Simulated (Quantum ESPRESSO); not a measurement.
The system is HfPt.

```
Hf Pt
1.0
     3.23000    0.00000    0.00000
     0.00000    3.23000    0.00000
     0.00000    0.00000    3.23000
Hf Pt
1 1
Cartesian
  3.2093 3.2296 3.0814
  1.6357 1.6154 1.7636
```

* Program: Quantum ESPRESSO 7.5
* Task: relaxation of the atoms
* Functional: PBE
* Potentials or basis: PseudoDojo 0.5 SR PBE standard
* Cutoff: 1143 eV
* Density cutoff: 4572 eV
* k mesh: 3 × 3 × 3
* Occupations: fermi-dirac, width 0.2 eV
* Spin: no spin polarisation

At the start: volume 16.85 Å³/atom.

Task: Where does the relaxation end?

Result: Over 3 steps the energy falls by 142.1 meV/atom; space group Pm-3m (No. 221, to 0.05 Å).

The path:
```
step  energy change (eV)  largest force (eV/Å)
   1              0.0000                1.9328
   2             -0.0972                1.5790
   3             -0.2842                0.0200
```

Final structure:
```
Hf Pt
1.0
     3.23000    0.00000    0.00000
     0.00000    3.23000    0.00000
     0.00000    0.00000    3.23000
Hf Pt
1 1
Direct
  0.00048 0.00001 0.00022
  0.49952 0.49999 0.49978
```

Caveat: the k mesh is coarse (spacing up to 0.65 Å⁻¹), so the values aren't converged.

Timing: the PBE relaxation behind this (2 atoms in its input) needed 27 s of wall time on one thread of Intel Xeon Platinum 8488C (Sapphire Rapids). The host was shared with other jobs, which can slow a run.
